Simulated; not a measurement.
# GaP: energies, forces and stress near the listed structure, part 2 of 2

Aim: see how energy, forces, stress and gap of GaP answer to random distortions, further strains and shifts, swapped elements. Nothing is relaxed unless a step says so.

DFT PBEsol, scalar-relativistic, plane waves, PAW. Earlier steps stand in the parts before.

### Step 7. One element swapped, cell strained: Ga → B

Input file input.yaml:

```yaml
crystal:
  lattice:
    - [0.0, 2.4964414136, 2.4964414136]
    - [2.4964414136, 0.0, 2.4964414136]
    - [2.4964414136, 2.4964414136, 0.0]
  atoms:
    - { symbol: B, position: [0.0, 0.0, 0.0] }
    - { symbol: P, position: [0.75, 0.75, 0.75] }
basis:
  ecutwfc: 420
kpoints:
  mp_grid: { grid: [10, 10, 10] }
hamiltonian:
  xc: pbesol
scf:
  occupations: { method: gaussian, width: 0.02 }
output:
  forces: true
  stress: true
  eigenvalues: true
  populations: true
  write_density: true
  write_potential: true
  elf: true
  volumetric_format: npy
```

Run with:

```console
$ dft run input.yaml --threads 1 --pin off --max-ram 1331MiB --backend cpu --events-out ev --progress --plain --runs-dir out
```

What it wrote, cut to the lines that bear on the results:

```text
Warning: RAYON_NUM_THREADS=1 ignored (pool sized by the plan → 1); use --threads N
[...]
Pseudopotentials: kind: paw
Pseudopotential: B, paw, valence charge 3, recommended cutoff 420 eV (normal), B.paw
Pseudopotential: P, paw, valence charge 5, recommended cutoff 420 eV (normal), P.paw
Functional definition: PBEsol
[...]
Crystal: 2 atoms, lattice volume = 31.117 Å³
Basis set: ecut = 420 eV, 609 PW (Γ), exchange–correlation on 48×48×48 points (8 copies of the dense FFT grid, shifted against one another)
Bands: 8, of which v1, the nominal top of the filled ones, is band 4 counted from 1 (3 counted from 0)
Symmetry: 24 space group operations
Space group: F-43m (ITA 216), of the structure as read, at distance tolerance 3.1e-5 Å
k-points: 47 of 1000 (time reversal used)
[...]
SCF iter   1: F=—  HF=-892.687311 eV  |F-HF|=—  |Δ(HF+E_count)|=         —  Δρ=3.87e-3  dr2=7.25e-3  ethr=1.77e-3  ⟨swp⟩=6.4  Hψ=3439  notcnv=0
[...]
SCF iter   6: F=-892.685197 eV  HF=-892.685197 eV  |F-HF|=9.74e-10  |Δ(HF+E_count)|=   5.86e-9  Δρ=1.62e-6  dr2=1.23e-9  ethr=4.64e-10  ⟨swp⟩=7.0  Hψ=2677  notcnv=0
[...]
SCF converged after 6 iterations
Free energy (F): -892.685197 eV
[...]
E sigma→0 (E₀):  -892.685197 eV
Fermi energy:    6.435341 eV
[...]
--- Forces (eV/Å), atoms counted from 1 ---
  atom   1  B     -0.00000000    -0.00000000    -0.00000000
  atom   2  P      0.00000000    -0.00000000     0.00000000
[...]
--- Stress (GPa, compression-positive) ---
      -28.169921       0.000000      -0.000000
        0.000000     -28.169921       0.000000
       -0.000000       0.000000     -28.169921
  P = ⅓ Tr σ = -28.1699 GPa (-281.699 kbar)
--- Band table (eV; the first three rows and the last of 47) ---
  k-point 0: bands = ["-7.4572", "5.7090", "5.7090", "5.7090", "8.7568", "8.7568", "8.7568", "9.1684"]
[...]
--- Löwdin populations: 2 sites ---
  site symbol       q [e]
     0      B      3.4688
     1      P      4.4832
  spilling = 0.006003 (of n_electrons = 8.000000)
```

Wall time 3.4 s (1 thread of an x86-64 CPU, shared host); peak memory 0.31 GiB.

Site by site:

```csv
atom,Löwdin electrons
B1,3.47
P2,4.48
```

Axes a, b and c in the maps are those of this run's conventional cell (a, b, c = 4.993, 4.993, 4.993 Å).

Density in a lattice plane of the grid's cell (edges 4.99 and 4.99 Å, at 0.000 of the third edge), which holds B.

Ten even steps from ' ' (0.03 e/Å³) to '@' (0.59 e/Å³):
```
##%%@@%%**==::..                  ..::==**%%@@%%
@@@@@@##++==::....              ....::==++##@@@@
####**++==----::....          ....::----==++**##
========------::::..............::::------======
::::::::----------::::::::::::::----------::::::
........::::------================----::::......
      ....::----==++**######**++==----::....    
        ....::==++##@@@@@@@@@@##++==::....      
          ..::==**%%@@%%##%%@@%%**==::..        
          ..::==**@@@@**--**@@@@**==::..        
          ..::==**%%@@%%##%%@@%%**==::..        
        ....::==++##@@@@@@@@@@##++==::....      
      ....::----==++**######**++==----::....    
........::::------==============------::::......
::::::::----------::::::::::::::----------::::::
==========----::::..............::::------======
####**++==----::....          ....::----==++**##
@@@@@@##++==::....              ....::==++##@@@@
##%%@@%%**==::..                  ..::==**%%@@%%
--**@@@@**==::..                  ..::==**@@@@**
```
Columns run along the first of these edges and rows up along the second, over one cell in 24 and 20 even steps from the bottom left corner. Atoms in the plane (fractional): B at (0.00, 0.00), B at (0.50, 0.50).

ELF in the same plane.

Values, 12 rows by 12 columns:
```
0.22 0.55 0.68 0.44 0.17 0.05 0.03 0.05 0.17 0.44 0.68 0.54
0.60 0.68 0.69 0.53 0.33 0.17 0.11 0.17 0.33 0.53 0.69 0.68
0.36 0.44 0.53 0.52 0.53 0.44 0.36 0.44 0.53 0.52 0.53 0.44
0.11 0.17 0.33 0.53 0.69 0.68 0.60 0.68 0.69 0.53 0.33 0.17
0.03 0.05 0.17 0.44 0.68 0.55 0.22 0.54 0.68 0.44 0.17 0.05
0.01 0.03 0.11 0.36 0.60 0.22 0.02 0.22 0.60 0.36 0.11 0.03
0.03 0.05 0.17 0.44 0.68 0.54 0.22 0.55 0.68 0.44 0.17 0.05
0.11 0.17 0.33 0.53 0.69 0.68 0.60 0.68 0.69 0.53 0.33 0.17
0.36 0.44 0.53 0.52 0.53 0.44 0.36 0.44 0.53 0.52 0.53 0.44
0.60 0.68 0.69 0.53 0.33 0.17 0.11 0.17 0.33 0.53 0.69 0.68
0.22 0.54 0.68 0.44 0.17 0.05 0.03 0.05 0.17 0.44 0.68 0.55
0.02 0.22 0.60 0.36 0.11 0.03 0.01 0.03 0.11 0.36 0.60 0.22
```
Columns run along the first of these edges and rows up along the second, over one cell in 12 and 12 even steps from the bottom left corner. Atoms in the plane (fractional): B at (0.00, 0.00), B at (0.50, 0.50).

Both are smooth fields of the valence electrons: close to the nuclei they are not physical.

Outside the cores ELF peaks at 0.94 on the P–B line, 0.8 Å from P.

### Step 8. A distortion of lower symmetry

Against the listed cell: strain xx, yy, zz, yz, xz, xy = +3.9, +3.9, +3.9, -6.0, +6.0, -6.0 %; atoms moved by 0.06 Å root mean square, at most 0.06 Å.

Input file input.yaml:

```yaml
crystal:
  lattice:
    - [0.0, 2.66714767, 2.66714767]
    - [2.99417767, -0.32703, 2.99417767]
    - [2.66714767, 2.66714767, 0.0]
  atoms:
    - { symbol: Ga, position: [0.0063555667, -0.0190667, 0.0063555667] }
    - { symbol: P, position: [0.7436444333, 0.7690667, 0.7436444333] }
basis:
  ecutwfc: 420
kpoints:
  mp_grid: { grid: [8, 8, 8] }
hamiltonian:
  xc: pbesol
scf:
  occupations: { method: gaussian, width: 0.02 }
output:
  forces: true
  stress: true
  eigenvalues: true
  populations: true
```

Run with:

```console
$ dft run input.yaml --threads 1 --pin off --max-ram 1331MiB --backend cpu --events-out ev --progress --plain --runs-dir out
```

What it wrote, cut to the lines that bear on the results:

```text
Warning: RAYON_NUM_THREADS=1 ignored (pool sized by the plan → 1); use --threads N
[...]
[... 4 set-up lines as earlier in the session ...]
[...]
Crystal: 2 atoms, lattice volume = 44.926 Å³
Basis set: ecut = 420 eV, 883 PW (Γ), exchange–correlation on 54×60×54 points (8 copies of the dense FFT grid, shifted against one another)
Bands: 13, of which v1, the nominal top of the filled ones, is band 9 counted from 1 (8 counted from 0)
Symmetry: 6 space group operations
Space group: R3m (ITA 160), of the structure as read, at distance tolerance 3.6e-5 Å
k-points: 65 of 512 (time reversal used)
[...]
SCF iter   1: F=—  HF=-4483.607273 eV  |F-HF|=—  |Δ(HF+E_count)|=         —  Δρ=3.48e-3  dr2=9.18e-3  ethr=1.77e-3  ⟨swp⟩=6.2  Hψ=5693  notcnv=0
[...]
SCF iter   6: F=-4483.603329 eV  HF=-4483.603329 eV  |F-HF|=1.28e-8  |Δ(HF+E_count)|=   4.95e-7  Δρ=6.71e-6  dr2=1.25e-8  ethr=5.56e-10  ⟨swp⟩=7.0  Hψ=4446  notcnv=0
[...]
SCF converged after 6 iterations
Free energy (F): -4483.603329 eV
[...]
E sigma→0 (E₀):  -4483.603329 eV
Fermi energy:    6.161181 eV
[...]
--- Forces (eV/Å), atoms counted from 1 ---
  atom   1  Ga     0.32193009    -0.32193009     0.32193009
  atom   2  P     -0.32194138     0.32194138    -0.32194138
[...]
--- Stress (GPa, compression-positive) ---
       -2.044034       4.987847      -4.987847
        4.987847      -2.044034       4.987847
       -4.987847       4.987847      -2.044034
  P = ⅓ Tr σ = -2.0440 GPa (-20.440 kbar)
--- Band table (eV; the first three rows and the last of 65) ---
  k-point 0: bands = ["-8.8167", "-8.7888", "-8.7888", "-8.6985", "-8.6985", "-6.2204", "5.0032", "5.7158", "5.7158", "6.6062", "9.0696", "10.3364", "10.3364"]
[...]
--- Löwdin populations: 2 sites ---
  site symbol       q [e]
     0     Ga     12.9388
     1      P      5.0068
  spilling = 0.003018 (of n_electrons = 18.000000)
```

Wall time 8.1 s (1 thread of an x86-64 CPU, shared host); peak memory 0.36 GiB.

Per atom:

```csv
atom,Löwdin electrons
Ga1,12.94
P2,5.01
```

### Step 9. Changing settings: symmetry.detect false, dispersion d3bj

input.yaml: that of step 8 with these lines changed.

```diff
@@ -8,2 +8,3 @@
     - { symbol: P, position: [0.7436444333, 0.7690667, 0.7436444333] }
+  symmetry: { detect: false }
 basis:
@@ -14,2 +15,3 @@
   xc: pbesol
+  dispersion: d3bj
 scf:
@@ -18,4 +20,3 @@
   forces: true
+  eigenvalues: true
   stress: true
-  eigenvalues: true
-  populations: true
```

Run with:

```console
$ dft run input.yaml --threads 1 --pin off --max-ram 1331MiB --backend cpu --events-out ev --progress --plain --runs-dir out
```

What it wrote, cut to the lines that bear on the results:

```text
Warning: RAYON_NUM_THREADS=1 ignored (pool sized by the plan → 1); use --threads N
[...]
[... 4 set-up lines as earlier in the session ...]
[...]
Crystal: 2 atoms, lattice volume = 44.926 Å³
Basis set: ecut = 420 eV, 883 PW (Γ), exchange–correlation on 54×60×54 points (8 copies of the dense FFT grid, shifted against one another)
Bands: 13, of which v1, the nominal top of the filled ones, is band 9 counted from 1 (8 counted from 0)
[... 1 set-up line as earlier in the session ...]
k-points: 260 of 512 (time reversal used)
[...]
SCF iter   1: F=—  HF=-4484.115109 eV  |F-HF|=—  |Δ(HF+E_count)|=         —  Δρ=3.48e-3  dr2=9.19e-3  ethr=1.77e-3  ⟨swp⟩=6.3  Hψ=22893  notcnv=0
[...]
SCF iter   6: F=-4484.111155 eV  HF=-4484.111155 eV  |F-HF|=1.27e-8  |Δ(HF+E_count)|=   4.92e-7  Δρ=6.72e-6  dr2=1.25e-8  ethr=5.56e-10  ⟨swp⟩=7.0  Hψ=17829  notcnv=0
[...]
SCF converged after 6 iterations
Free energy (F): -4484.111155 eV
[...]
E sigma→0 (E₀):  -4484.111155 eV
Fermi energy:    6.161180 eV
[...]
--- Forces (eV/Å), atoms counted from 1 ---
  atom   1  Ga     0.32026763    -0.32026763     0.32026766
  atom   2  P     -0.32027941     0.32027946    -0.32027935
[...]
--- Stress (GPa, compression-positive) ---
       -3.855065       4.992189      -4.992189
        4.992189      -3.855065       4.992189
       -4.992189       4.992189      -3.855065
  P = ⅓ Tr σ = -3.8551 GPa (-38.551 kbar)
--- Band table (eV; the first three rows and the last of 260) ---
  k-point 0: bands = ["-8.8167", "-8.7888", "-8.7888", "-8.6985", "-8.6985", "-6.2204", "5.0032", "5.7158", "5.7158", "6.6062", "9.0696", "10.3364", "10.3364"]
[...]
```

It took 27 s on 1 thread of an x86-64 CPU, shared host; peak memory 0.49 GiB.

```csv
run,ending,energy change,pressure (GPa),gap (eV),force (eV/Å),cycles,time
step 8,converged,0,-2.0,0.89,0.56,6,8.1 s
variant,converged,-253.9 meV/atom (offset of the dispersion model),-3.9,0.89,0.55,6,27 s
```

Changing the use of symmetry and dispersion term moves the energy by -253.9 meV/atom, and the pressure goes from -2.0 to -3.9 GPa. The dispersion term adds attraction between atoms and pulls the pressure down. Cost: 27 s against 8.1 s.

### Step 10. Results

This closing draws on all 2 parts.

| step | case | energy (meV/atom) | pressure (GPa) | largest force (eV/Å) | gap on the mesh (eV) |
| --- | --- | --- | --- | --- | --- |
| 2 | a random distortion, cell strained | +0.0 | 12.9 | 8.31 | 0.52 |
| 4 | a change within a subgroup | -803.4 | 5.9 | 0.00 | 1.10 |
| 7 | one element swapped, cell strained: Ga → B | n/a | -28.2 | 0.00 | 1.45 |
| 8 | a distortion of lower symmetry | -601.4 | -2.0 | 0.56 | 0.89 |

Energies are counted from step 2, with the smearing taken to zero. Other atoms or functionals have another zero of energy (n/a). 

Among the distorted cells of the listed formula and level the largest force, 8.31 eV/Å, comes in step 2, shared by 2 atoms. Among the distorted cells of the listed formula and level the gap runs from 0.52 eV to 1.10 eV.

The gaps are Kohn-Sham values of a semilocal functional, not quasiparticle or optical gaps. Such gaps usually fall short of the measured ones.
